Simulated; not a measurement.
# TiSe3: from a guess to a relaxed structure, part 2 of 3

Aim: relax a trial structure of TiSe3 and see where it ends.

DFT PBE, scalar-relativistic, plane waves, PAW. Earlier steps stand in the parts before.

## 4. Full relaxation

The end of the coarse run is made exact in the group found at a tolerance of 0.06 Å and reduced to its primitive cell.

input.yaml

```yaml
crystal:
  lattice:
    - [4.2969551203, 0.0, 0.0]
    - [0.0, 4.2969551203, 0.0]
    - [0.0, 0.0, 4.2969551203]
  atoms:
    - { symbol: Ti, position: [0.0, 0.0, 0.0], spin: 1.41 }
    - { symbol: Se, position: [0.0, 0.5, 0.5] }
    - { symbol: Se, position: [0.5, 0.0, 0.5] }
    - { symbol: Se, position: [0.5, 0.5, 0.0] }
basis:
  ecutwfc: 420
kpoints:
  mp_grid: { grid: [12, 12, 12] }
hamiltonian:
  xc: pbe
scf:
  occupations: { method: gaussian, width: 0.1 }
output:
  forces: true
  stress: true
  eigenvalues: true
  populations: true
magnetization:
  spin_polarized: true
relax:
  adjacent_minimum: "off"
  f_tol: 0.01
  max_steps: 80
  cell: { stress_tol: 0.05 }
```

Started as:

```
dft run input.yaml --threads 1 --pin off --max-ram 2560MiB --backend cpu --events-out ev --progress --plain --runs-dir out
```

The program printed:

```text
Warning: RAYON_NUM_THREADS=1 ignored (pool sized by the plan → 1); use --threads N
[... 9 set-up lines as earlier in the session ...]
Crystal: 4 atoms, lattice volume = 79.338 Å³
Basis set: ecut = 420 eV, 1551 PW (Γ), exchange–correlation on 60×60×60 points (8 copies of the dense FFT grid, shifted against one another)
Bands: 37, of which v1, the nominal top of the filled ones, is band 30 counted from 1 (29 counted from 0)
[... 1 set-up line as earlier in the session ...]
Space group: Pm-3m (ITA 221), of the structure as read, at distance tolerance 4.3e-5 Å
Magnetic group: BNS 221.92 (UNI 1594), of the structure as read, at distance tolerance 4.3e-5 Å
k-points: 84 of 1728
[... 6 set-up lines as earlier in the session ...]
Starting moments: Σ|m| = 1.41 μB on 1 of 4 sites
[... 2 set-up lines as earlier in the session ...]
SCF iter   1: F=—  HF=-18906.355742 eV  |F-HF|=—  |Δ(HF+E_count)|=         —  Δρ=4.01e-2 (↑4.01e-2 ↓2.50e-2)  dr2=6.93e0  dr2_m=6.34e-2  M=1.636 μB ∫|m|=1.801 μB  β_m=0.30  ethr=3.10e-3  ⟨swp⟩=5.8  Hψ=20801  notcnv=0
Mixer restart at iter 1: flushing history
preconditioner: auto → Kerker (q_TF=auto, 2.604 Å⁻¹)  [metal: Δε(μ)=0.002 eV  Ē_g=7.242 eV  σ=0.100 eV  W_gap=0.01  n_scr=26 (ndim 8)  ℏωp=19.6 eV  f_vac=0.000  D(μ)=5.51/eV (n_scr^D=56)]
spin=Collinear: Kerker preconditioning applied to the charge; magnetization (m = ρ↑ − ρ↓) channel mixes plain (no charge-response kernel on spin).
SCF iter   2: F=—  HF=-18906.546070 eV  |F-HF|=—  |Δ(HF+E_count)|=   1.90e-1  Δρ=2.39e-2 (↑2.39e-2 ↓1.63e-2)  dr2=3.03e0  dr2_m=2.26e-2  M=1.628 μB ∫|m|=1.831 μB  β_m=0.52  ethr=3.10e-3  ⟨swp⟩=2.4  Hψ=8958  notcnv=0  defer=163
SCF iter   3: F=—  HF=-18906.166997 eV  |F-HF|=—  |Δ(HF+E_count)|=   3.79e-1  Δρ=7.43e-3 (↑7.43e-3 ↓5.62e-3)  dr2=1.78e-1  dr2_m=4.48e-3  M=1.517 μB ∫|m|=1.843 μB  β_m=0.70  ethr=3.10e-3  ⟨swp⟩=2.5  Hψ=8907  notcnv=0  defer=169
SCF iter   4: F=—  HF=-18906.174250 eV  |F-HF|=—  |Δ(HF+E_count)|=         —  Δρ=1.16e-2 (↑1.16e-2 ↓3.01e-3)  dr2=1.45e-1  dr2_m=3.06e-2  M=1.216 μB ∫|m|=1.587 μB  β_m=0.70  ethr=2.97e-4  ⟨swp⟩=2.1  Hψ=10709  notcnv=0  defer=171
Mixer restart at iter 4: flushing history
SCF iter   5: F=—  HF=-18906.195244 eV  |F-HF|=—  |Δ(HF+E_count)|=   2.10e-2  Δρ=1.87e-3 (↑1.87e-3 ↓1.35e-3)  dr2=8.56e-3  dr2_m=2.50e-4  M=1.248 μB ∫|m|=1.616 μB  β_m=0.73  ethr=2.41e-4  ⟨swp⟩=2.0  Hψ=10943  notcnv=0  defer=169
SCF iter   6: F=—  HF=-18906.191543 eV  |F-HF|=—  |Δ(HF+E_count)|=   3.70e-3  Δρ=6.81e-4 (↑6.81e-4 ↓5.61e-4)  dr2=1.00e-3  dr2_m=5.91e-5  M=1.256 μB ∫|m|=1.624 μB  β_m=0.80  ethr=1.43e-5  ⟨swp⟩=2.4  Hψ=12658  notcnv=0  defer=170
SCF iter   7: F=—  HF=-18906.192306 eV  |F-HF|=—  |Δ(HF+E_count)|=   7.63e-4  Δρ=1.18e-3 (↑1.18e-3 ↓3.21e-4)  dr2=1.85e-3  dr2_m=3.08e-4  M=1.277 μB ∫|m|=1.647 μB  β_m=0.88  ethr=1.67e-6  ⟨swp⟩=2.0  Hψ=11107  notcnv=0  defer=170
SCF iter   8: F=—  HF=-18906.192545 eV  |F-HF|=—  |Δ(HF+E_count)|=   2.40e-4  Δρ=1.49e-4 (↑1.49e-4 ↓1.46e-4)  dr2=1.28e-4  dr2_m=1.71e-6  M=1.270 μB ∫|m|=1.641 μB  β_m=0.94  ethr=1.67e-6  ⟨swp⟩=2.2  Hψ=9654  notcnv=0  defer=170
SCF iter   9: F=—  HF=-18906.192542 eV  |F-HF|=—  |Δ(HF+E_count)|=   3.74e-6  Δρ=3.02e-4 (↑3.02e-4 ↓6.21e-5)  dr2=8.58e-5  dr2_m=2.04e-5  M=1.265 μB ∫|m|=1.636 μB  β_m=0.89  ethr=2.13e-7  ⟨swp⟩=2.1  Hψ=9061  notcnv=0  defer=170
SCF iter  10: F=—  HF=-18906.192546 eV  |F-HF|=—  |Δ(HF+E_count)|=   4.09e-6  Δρ=4.17e-5 (↑4.17e-5 ↓1.59e-5)  dr2=2.90e-6  dr2_m=3.19e-7  M=1.267 μB ∫|m|=1.638 μB  β_m=0.94  ethr=1.43e-7  ⟨swp⟩=2.0  Hψ=8979  notcnv=0  defer=170
SCF iter  11: F=—  HF=-18906.192546 eV  |F-HF|=—  |Δ(HF+E_count)|=   1.53e-7  Δρ=4.10e-6 (↑4.10e-6 ↓1.81e-6)  dr2=1.99e-8  dr2_m=2.91e-9  M=1.267 μB ∫|m|=1.638 μB  β_m=0.97  ethr=4.83e-9  ⟨swp⟩=2.6  Hψ=9435  notcnv=0  defer=170
SCF iter  12: F=—  HF=-18906.192546 eV  |F-HF|=—  |Δ(HF+E_count)|=   1.33e-8  Δρ=5.80e-6 (↑5.80e-6 ↓8.49e-7)  dr2=4.01e-8  dr2_m=7.10e-9  M=1.267 μB ∫|m|=1.638 μB  β_m=0.97  ethr=3.32e-11  ⟨swp⟩=2.1  Hψ=9164  notcnv=0  defer=170
SCF iter  13: F=—  HF=-18906.192546 eV  |F-HF|=—  |Δ(HF+E_count)|=   1.12e-9  Δρ=8.39e-7 (↑8.39e-7 ↓1.65e-7)  dr2=7.28e-10  dr2_m=1.33e-10  M=1.267 μB ∫|m|=1.638 μB  β_m=0.99  ethr=3.32e-11  ⟨swp⟩=2.0  Hψ=8619  notcnv=0  defer=170
SCF iter  14: F=-18906.192546 eV  HF=-18906.192546 eV  |F-HF|=4.27e-9  |Δ(HF+E_count)|=  4.80e-10  Δρ=1.45e-6 (↑1.45e-6 ↓3.13e-7)  dr2=4.57e-9  dr2_m=2.89e-10  M=1.267 μB ∫|m|=1.638 μB  ethr=1.21e-12  ⟨swp⟩=4.7  Hψ=20901  notcnv=0
SCF 1 converged in 14 iterations: F = -18906.192546 eV  dr2 = 4.57e-9
relax step   1: F+E_penalty+E_count = -18906.19254595 eV  Δ(F+E_penalty+E_count) = +0.000e0 eV  max|allowed force component| = 5.469e-29 eV/Å  Δτ_max = 0.0000 Å  P = -0.176 GPa  Ω = 79.338 Å³  (14 SCF iters, dr2 threshold 1.00e-7 eV, accepted)
Crystal: 4 atoms, lattice volume = 79.016 Å³
Initial density: handed on by an earlier stage of this run
Starting moments: Σ|m| = 1.41 μB on 1 of 4 sites; this step starts from the density that it was given
Initial wavefunctions: those handed on with the density
iter 1 solved again at ethr=8.13e-8 eV; its pass at ethr=3.10e-3 eV (dr2=4.88e-5 eV) is discarded
SCF iter   1: F=—  HF=-18906.192617 eV  |F-HF|=—  |Δ(HF+E_count)|=         —  Δρ=1.74e-4 (↑1.74e-4 ↓1.69e-4)  dr2=4.64e-5  dr2_m=1.69e-5  M=1.265 μB ∫|m|=1.632 μB  β_m=0.65  ethr=8.13e-8  ⟨swp⟩=2.0  Hψ=27045  notcnv=0
preconditioner: auto → Kerker (q_TF=auto, 2.169 Å⁻¹)  [metal: Δε(μ)=0.001 eV  Ē_g=7.540 eV  σ=0.100 eV  W_gap=0.00  n_scr=18 (ndim 8)  ℏωp=19.6 eV  f_vac=0.000  D(μ)=6.16/eV (n_scr^D=80)]
spin=Collinear: Kerker preconditioning applied to the charge; magnetization (m = ρ↑ − ρ↓) channel mixes plain (no charge-response kernel on spin).
SCF iter   2: F=—  HF=-18906.192622 eV  |F-HF|=—  |Δ(HF+E_count)|=   4.79e-6  Δρ=7.47e-5 (↑6.20e-5 ↓7.47e-5)  dr2=3.01e-5  dr2_m=1.32e-6  M=1.265 μB ∫|m|=1.632 μB  β_m=0.65  ethr=7.73e-8  ⟨swp⟩=1.7  Hψ=6602  notcnv=0
SCF iter   3: F=—  HF=-18906.192627 eV  |F-HF|=—  |Δ(HF+E_count)|=   4.72e-6  Δρ=3.91e-5 (↑3.91e-5 ↓2.61e-5)  dr2=9.59e-6  dr2_m=7.66e-8  M=1.266 μB ∫|m|=1.633 μB  β_m=0.82  ethr=5.02e-8  ⟨swp⟩=2.0  Hψ=7599  notcnv=0
SCF iter   4: F=—  HF=-18906.192621 eV  |F-HF|=—  |Δ(HF+E_count)|=   5.98e-6  Δρ=2.38e-5 (↑2.38e-5 ↓9.63e-6)  dr2=6.58e-7  dr2_m=1.23e-7  M=1.266 μB ∫|m|=1.632 μB  β_m=0.88  ethr=1.60e-8  ⟨swp⟩=2.0  Hψ=8269  notcnv=0
SCF iter   5: F=—  HF=-18906.192624 eV  |F-HF|=—  |Δ(HF+E_count)|=   2.91e-6  Δρ=3.11e-5 (↑3.11e-5 ↓6.59e-6)  dr2=1.02e-6  dr2_m=2.20e-7  M=1.265 μB ∫|m|=1.632 μB  β_m=0.88  ethr=1.10e-9  ⟨swp⟩=2.0  Hψ=8276  notcnv=0
SCF iter   6: F=—  HF=-18906.192625 eV  |F-HF|=—  |Δ(HF+E_count)|=   1.17e-6  Δρ=9.79e-6 (↑9.79e-6 ↓3.09e-6)  dr2=4.09e-8  dr2_m=2.54e-8  M=1.265 μB ∫|m|=1.632 μB  β_m=0.94  ethr=1.10e-9  ⟨swp⟩=2.0  Hψ=11359  notcnv=0
iter 7 did not close the SCF: its close was put off for a magnetic moment that had not settled (scf_convergence_deferred on its scf_iter line)
SCF iter   7: F=-18906.192625 eV  HF=-18906.192625 eV  |F-HF|=2.69e-8  |Δ(HF+E_count)|=   6.00e-8  Δρ=4.04e-6 (↑4.04e-6 ↓8.54e-7)  dr2=2.30e-8  dr2_m=2.75e-9  M=1.265 μB ∫|m|=1.631 μB  β_m=0.87  ethr=6.81e-11  ⟨swp⟩=2.0  Hψ=22135  notcnv=0
iter 8 did not close the SCF: its close was put off for a magnetic moment that had not settled (scf_convergence_deferred on its scf_iter line)
SCF iter   8: F=-18906.192625 eV  HF=-18906.192625 eV  |F-HF|=6.39e-8  |Δ(HF+E_count)|=   3.54e-9  Δρ=5.85e-6 (↑5.85e-6 ↓1.24e-6)  dr2=7.08e-8  dr2_m=4.85e-9  M=1.265 μB ∫|m|=1.631 μB  β_m=0.93  ethr=3.84e-11  ⟨swp⟩=2.0  Hψ=20415  notcnv=0
SCF iter   9: F=-18906.192625 eV  HF=-18906.192625 eV  |F-HF|=1.38e-8  |Δ(HF+E_count)|=   2.32e-9  Δρ=2.72e-6 (↑2.72e-6 ↓5.82e-7)  dr2=1.52e-8  dr2_m=1.10e-9  M=1.265 μB ∫|m|=1.631 μB  ethr=3.84e-11  ⟨swp⟩=2.0  Hψ=16722  notcnv=0
SCF 2 converged in 9 iterations: F = -18906.192625 eV  dr2 = 1.52e-8
relax step   2: F+E_penalty+E_count = -18906.19262477 eV  Δ(F+E_penalty+E_count) = -7.882e-5 eV  max|allowed force component| = 4.372e-30 eV/Å  Δτ_max = 0.0000 Å  P = +0.122 GPa  Ω = 79.016 Å³  energy of the carried Pulay correction = +2.361e-5 eV  (9 SCF iters, dr2 threshold 7.75e-8 eV, accepted)
Crystal: 4 atoms, lattice volume = 79.148 Å³
iter 1 solved again at ethr=1.42e-8 eV; its pass at ethr=3.10e-3 eV (dr2=8.52e-6 eV) is discarded
SCF iter   1: F=—  HF=-18906.192664 eV  |F-HF|=—  |Δ(HF+E_count)|=         —  Δρ=6.87e-5 (↑6.87e-5 ↓6.86e-5)  dr2=8.04e-6  dr2_m=2.70e-6  M=1.266 μB ∫|m|=1.634 μB  β_m=0.65  ethr=1.42e-8  ⟨swp⟩=2.0  Hψ=26890  notcnv=0
preconditioner: auto → Kerker (q_TF=auto, 2.168 Å⁻¹)  [metal: Δε(μ)=0.001 eV  Ē_g=7.531 eV  σ=0.100 eV  W_gap=0.01  n_scr=18 (ndim 8)  ℏωp=19.6 eV  f_vac=0.000  D(μ)=6.17/eV (n_scr^D=80)]
spin=Collinear: Kerker preconditioning applied to the charge; magnetization (m = ρ↑ − ρ↓) channel mixes plain (no charge-response kernel on spin).
SCF iter   2: F=—  HF=-18906.192665 eV  |F-HF|=—  |Δ(HF+E_count)|=   1.05e-6  Δρ=3.12e-5 (↑2.57e-5 ↓3.12e-5)  dr2=5.10e-6  dr2_m=2.39e-7  M=1.265 μB ∫|m|=1.634 μB  β_m=0.65  ethr=1.34e-8  ⟨swp⟩=1.7  Hψ=6605  notcnv=0
SCF iter   3: F=—  HF=-18906.192665 eV  |F-HF|=—  |Δ(HF+E_count)|=   7.02e-7  Δρ=1.61e-5 (↑1.61e-5 ↓1.02e-5)  dr2=1.52e-6  dr2_m=1.52e-8  M=1.265 μB ∫|m|=1.633 μB  β_m=0.82  ethr=8.49e-9  ⟨swp⟩=2.0  Hψ=7755  notcnv=0
SCF iter   4: F=—  HF=-18906.192664 eV  |F-HF|=—  |Δ(HF+E_count)|=   9.84e-7  Δρ=1.05e-5 (↑1.05e-5 ↓3.99e-6)  dr2=1.27e-7  dr2_m=2.49e-8  M=1.265 μB ∫|m|=1.634 μB  β_m=0.89  ethr=2.54e-9  ⟨swp⟩=2.0  Hψ=8078  notcnv=0
SCF iter   5: F=—  HF=-18906.192665 eV  |F-HF|=—  |Δ(HF+E_count)|=   4.94e-7  Δρ=1.30e-5 (↑1.30e-5 ↓2.65e-6)  dr2=1.85e-7  dr2_m=3.75e-8  M=1.265 μB ∫|m|=1.634 μB  β_m=0.89  ethr=2.11e-10  ⟨swp⟩=2.0  Hψ=8174  notcnv=0
SCF iter   6: F=—  HF=-18906.192665 eV  |F-HF|=—  |Δ(HF+E_count)|=   2.03e-7  Δρ=3.21e-6 (↑3.21e-6 ↓1.10e-6)  dr2=3.62e-9  dr2_m=2.65e-9  M=1.266 μB ∫|m|=1.634 μB  β_m=0.94  ethr=2.11e-10  ⟨swp⟩=2.0  Hψ=11360  notcnv=0
SCF iter   7: F=-18906.192665 eV  HF=-18906.192665 eV  |F-HF|=2.79e-8  |Δ(HF+E_count)|=   8.27e-9  Δρ=3.86e-6 (↑3.86e-6 ↓7.64e-7)  dr2=2.96e-8  dr2_m=2.32e-9  M=1.266 μB ∫|m|=1.634 μB  ethr=6.04e-12  ⟨swp⟩=1.6  Hψ=18963  notcnv=0
SCF 3 converged in 7 iterations: F = -18906.192665 eV  dr2 = 2.96e-8
relax step   3: F+E_penalty+E_count = -18906.19266508 eV  Δ(F+E_penalty+E_count) = -4.032e-5 eV  max|allowed force component| = 8.875e-31 eV/Å  Δτ_max = 0.0000 Å  P = -0.001 GPa  Ω = 79.148 Å³  energy of the carried Pulay correction = +1.394e-5 eV  (7 SCF iters, dr2 threshold 3.74e-8 eV, accepted)
Initial wavefunctions: pseudopotential atomic-orbital guess (no wavefunctions were taken with the density)
iter 1 solved again at ethr=4.65e-9 eV; its pass at ethr=3.10e-3 eV (dr2=2.79e-6 eV) is discarded
SCF iter   1: F=—  HF=-18906.192653 eV  |F-HF|=—  |Δ(HF+E_count)|=         —  Δρ=1.42e-6 (↑1.42e-6 ↓7.13e-7)  dr2=1.43e-9  dr2_m=3.44e-10  M=1.266 μB ∫|m|=1.634 μB  β_m=0.65  ethr=4.65e-9  ⟨swp⟩=3.1  Hψ=39361  notcnv=0
spin=Collinear: Kerker preconditioning applied to the charge; magnetization (m = ρ↑ − ρ↓) channel mixes plain (no charge-response kernel on spin).
SCF iter   2: F=—  HF=-18906.192653 eV  |F-HF|=—  |Δ(HF+E_count)|=  3.78e-10  Δρ=8.19e-7 (↑8.19e-7 ↓2.72e-7)  dr2=3.92e-10  dr2_m=1.10e-10  M=1.266 μB ∫|m|=1.634 μB  β_m=0.65  ethr=2.38e-12  ⟨swp⟩=2.1  Hψ=11201  notcnv=0
SCF iter   3: F=—  HF=-18906.192653 eV  |F-HF|=—  |Δ(HF+E_count)|=  2.33e-10  Δρ=3.91e-7 (↑3.91e-7 ↓8.11e-8)  dr2=5.38e-11  dr2_m=2.90e-11  M=1.266 μB ∫|m|=1.634 μB  β_m=0.82  ethr=1.00e-12  ⟨swp⟩=2.0  Hψ=8549  notcnv=0
SCF iter   4: F=—  HF=-18906.192653 eV  |F-HF|=—  |Δ(HF+E_count)|=  6.55e-11  Δρ=1.33e-7 (↑1.33e-7 ↓4.40e-8)  dr2=1.37e-11  dr2_m=3.26e-12  M=1.266 μB ∫|m|=1.634 μB  β_m=0.91  ethr=1.00e-12  ⟨swp⟩=1.4  Hψ=6316  notcnv=0
SCF iter   5: F=—  HF=-18906.192653 eV  |F-HF|=—  |Δ(HF+E_count)|=  2.18e-11  Δρ=7.37e-8 (↑7.37e-8 ↓1.77e-8)  dr2=8.52e-12  dr2_m=8.58e-13  M=1.266 μB ∫|m|=1.634 μB  β_m=0.96  ethr=1.00e-12  ⟨swp⟩=1.0  Hψ=6216  notcnv=0
SCF iter   6: F=—  HF=-18906.192653 eV  |F-HF|=—  |Δ(HF+E_count)|=  3.64e-12  Δρ=6.03e-8 (↑6.03e-8 ↓1.80e-8)  dr2=2.03e-12  dr2_m=7.54e-13  M=1.266 μB ∫|m|=1.634 μB  β_m=0.84  ethr=1.00e-12  ⟨swp⟩=1.3  Hψ=6311  notcnv=0
SCF iter   7: F=—  HF=-18906.192653 eV  |F-HF|=—  |Δ(HF+E_count)|=  3.64e-12  Δρ=4.02e-8 (↑4.02e-8 ↓9.74e-9)  dr2=1.60e-12  dr2_m=3.78e-13  M=1.266 μB ∫|m|=1.634 μB  β_m=0.92  ethr=1.00e-12  ⟨swp⟩=1.0  Hψ=6216  notcnv=0
SCF iter   8: F=-18906.192653 eV  HF=-18906.192653 eV  |F-HF|=3.64e-12  |Δ(HF+E_count)|=    0.00e0  Δρ=2.79e-8 (↑2.79e-8 ↓4.99e-9)  dr2=1.26e-12  dr2_m=1.34e-13  M=1.266 μB ∫|m|=1.634 μB  ethr=1.00e-12  ⟨swp⟩=2.0  Hψ=18083  notcnv=0
SCF 4 converged in 8 iterations: F = -18906.192653 eV  dr2 = 1.26e-12
relax step   4: F+E_penalty+E_count = -18906.19265317 eV  Δ(F+E_penalty+E_count) = +1.191e-5 eV  max|allowed force component| = 6.574e-31 eV/Å  Δτ_max = 0.0000 Å  P = -0.001 GPa  Ω = 79.148 Å³  stress off target by 5.43e-4 GPa  SCF on the basis re-selected at this cell (its energy is not comparable with the rows above)  (8 SCF iters)
basis re-selected at this cell: Δ(F+E_penalty+E_count) = +1.191e-5 eV, ΔP = +0.000 GPa vs the last step (what re-selecting the basis moved, of the pressure what is left beyond the Pulay correction that the steps carried, after the strain that the cell walked since its last selection, with what the two solves' SCF thresholds leave and, on support functions, any second-order correction that the steps lacked; it is no measure of the basis error at this ecutwfc). This SCF's stress stands 5.43e-4 GPa from its target on what of the cell is left free (relax.cell.stress_tol is 5.00e-2 GPa) and its largest allowed force component is 6.57e-31 eV/Å (relax.f_tol is 1.00e-2 eV/Å): within both
SCF converged after 8 iterations
Magnetization: 1.2656 μB (30.6328 up, 29.3672 down)
Absolute magnetization: 1.6272 μB (∫|ρ↑−ρ↓|, with the PAW one-centre terms)
Spin contamination: 0.0975 ħ² per cell (⟨S²⟩ above its minimum at these occupations)
Per-site moments (μB) at R_I (Å): [(1.2478610259835559, 1.2523383092685116), (-0.05082671149397509, 1.2523383092685116), (-0.05082671149397517, 1.2523383092685116), (-0.05082671149397503, 1.2523383092685116)]
Free energy (F): -18906.192653 eV
Harris-Foulkes:  -18906.192653 eV  (|F-HF|=3.64e-12)
Internal energy: -18906.161784 eV  (E = F + TS)
E sigma→0 (E₀):  -18906.177219 eV
Entropy (-TS):   -0.030869 eV (-7.717 meV/atom)
Fermi energy:    12.183272 eV
--- Per-component energies (eV) ---
  E_band       = -1174.655560
  E_kinetic    = 624.192364
  E_local      = -7107.592939  (includes V_loc(G=0)·N_el)
  E_nonlocal   = -1772.324678
  E_hartree    = 3507.424673
  E_xc         = -408.819738
  E_vxc        = -414.839180  (∫ρ·V_xc dr)
  E_paw        = -6784.116781  (= ΣΔE_a)
  E_vpaw       = 481.061197  (= ΣTr[D̂ρ^β])
  E_aug_tail   = -0.001660  (compensation charges beyond the density's cutoff)
  E_ewald      = -6964.923025
  E_smearing   = -0.030869  (= −TS)
  E_closure    = -0.000000  (closes the sum)
  Σ components = -18906.192653   (vs F -18906.192653, Δ=0.00e0)
--- Forces (eV/Å), atoms counted from 1 ---
  atom   1  Ti     0.00000000    -0.00000000    -0.00000000
  atom   2  Se     0.00000000     0.00000000    -0.00000000
  atom   3  Se     0.00000000     0.00000000     0.00000000
  atom   4  Se    -0.00000000    -0.00000000     0.00000000
  max |Σ_I F_I| component: 1.84e-30 eV/Å
--- Stress (GPa, compression-positive) ---
       -0.000543      -0.000000      -0.000000
       -0.000000      -0.000543      -0.000000
       -0.000000      -0.000000      -0.000543
  P = ⅓ Tr σ = -0.0005 GPa (-0.005 kbar)
--- Band table (eV; the first three rows and the last of 168) ---
  k-point 0 ↑: bands = ["-46.0051", "-36.3274", "-36.3192", "-36.3192", "-36.3102", "-36.3102", "-36.3102", "-36.2939", "-36.2939", "-36.2939", "-36.2504", "-36.2504", "-36.2504", "-36.2501", "-36.2501", "-36.2415", "-22.2718", "-22.2718", "-22.2718", "-3.7798", "0.1952", "0.1952", "6.4820", "6.4820", "6.4820", "10.8582", "10.8582", "10.8582", "11.5656", "11.5656", "11.8260", "11.8260", "11.8260", "12.4478", "13.1468", "13.1468", "13.1468"]
  k-point 1 ↑: bands = ["-46.0051", "-36.3273", "-36.3193", "-36.3192", "-36.3102", "-36.3100", "-36.3100", "-36.2942", "-36.2942", "-36.2939", "-36.2504", "-36.2504", "-36.2504", "-36.2501", "-36.2499", "-36.2417", "-22.2722", "-22.2717", "-22.2717", "-3.7371", "0.0905", "0.2068", "6.5155", "6.5155", "6.5676", "10.4119", "10.6357", "10.6357", "11.5864", "11.8331", "12.0057", "12.0663", "12.0663", "12.5384", "13.0007", "13.0420", "13.0420"]
  k-point 2 ↑: bands = ["-46.0051", "-36.3269", "-36.3196", "-36.3192", "-36.3102", "-36.3092", "-36.3092", "-36.2950", "-36.2950", "-36.2939", "-36.2504", "-36.2504", "-36.2504", "-36.2500", "-36.2496", "-36.2420", "-22.2733", "-22.2716", "-22.2716", "-3.6109", "-0.1970", "0.2388", "6.6127", "6.6127", "6.8073", "9.7825", "10.2299", "10.2299", "11.6103", "11.8527", "12.3203", "12.4560", "12.4560", "12.6101", "12.8487", "12.8487", "13.1732"]
  k-point 83 ↓: bands = ["-44.8372", "-36.3242", "-36.3242", "-36.3242", "-36.3084", "-36.3084", "-36.3084", "-36.3067", "-36.3067", "-36.3067", "-36.2663", "-36.2618", "-36.2618", "-36.2610", "-36.2610", "-36.2610", "-21.1080", "-21.1080", "-21.1080", "-1.1983", "-1.1983", "-1.1983", "4.8088", "5.9965", "5.9965", "5.9965", "12.4877", "13.3929", "13.3929", "13.3929", "13.5330", "13.5330", "13.5330", "13.5429", "13.5429", "13.6777", "13.6777"]
--- Relaxed structure (3 steps of the walk, 3 accepted, 1 SCFs on fresh bases) ---
  F+E_penalty+E_count = -18906.19265317 eV   max|allowed force component| = 6.574e-31 eV/Å   (the final SCF, on the basis selected at the relaxed cell)
  cell:  # Å, volume = 79.1477 Å³
    - [4.293512294901626, -6.419766481290786e-35, 2.5679065925163143e-34]
    - [-1.925929944387236e-34, 4.293512294901626, 8.024708101613482e-36]
    - [2.5679065925163143e-34, 8.024708101613482e-36, 4.293512294901626]
  atoms:
    - { symbol: Ti, position: [6.676432650587638e-35, -8.403901238494786e-36, -7.937017836354598e-36] }
    - { symbol: Se, position: [-5.836042526733035e-35, 0.5, 0.5] }
    - { symbol: Se, position: [0.5, 3.6416905366810614e-35, 0.5] }
    - { symbol: Se, position: [0.5, 0.5, 5.135717423511224e-36] }
--- Löwdin populations: 4 sites ---
  site symbol       q [e]    m [muB]
     0     Ti     11.2565     1.4637
     1     Se     16.1746    -0.0735
     2     Se     16.1746    -0.0735
     3     Se     16.1746    -0.0735
  spilling = 0.003661 (of n_electrons = 60.000000)
```

It took 4.8 min on 1 thread of Intel Xeon at 2.50GHz (Skylake/Cascade Lake), shared host; peak memory 0.66 GiB.

Relaxation path:

```csv
step,E - E(step 1) (eV/cell),largest force component (eV/Å),pressure (GPa),volume (Å³)
1,0.0000,0.0000,-0.18,79.34
2,-0.0001,0.0000,0.12,79.02
3,-0.0001,0.0000,0.00,79.15
4,-0.0001,0.0000,0.00,79.15
```

Step 1 is the start. Step 4 repeats the geometry before it on a plane-wave basis chosen anew for that cell, so its energy need not be comparable with the rows above.

|  | before | after | change |
| --- | --- | --- | --- |
| a (Å) | 4.297 | 4.294 | -0.1 % |
| b (Å) | 4.297 | 4.294 | -0.1 % |
| c (Å) | 4.297 | 4.294 | -0.1 % |
| volume (Å³/atom) | 19.83 | 19.79 | -0.2 % |
| shortest distance (Å) | 3.038 | 3.036 | -0.1 % |
| space group (0.01 Å) | Pm-3m | Pm-3m | same |

Forces and stress were held to the start's 48 operations: a distortion of lower symmetry was not tested.

By site:

| atom | moment in the atom's sphere (μB) | Löwdin electrons |
| --- | --- | --- |
| Ti1 | 1.25 | 11.26 |
| Se2 | -0.05 | 16.17 |
| Se3 | -0.05 | 16.17 |
| Se4 | -0.05 | 16.17 |

The Löwdin counts miss 0.22 of the 60 electrons, which the atomic orbitals do not span, so they are no charges.

[end of part 2 of 3]
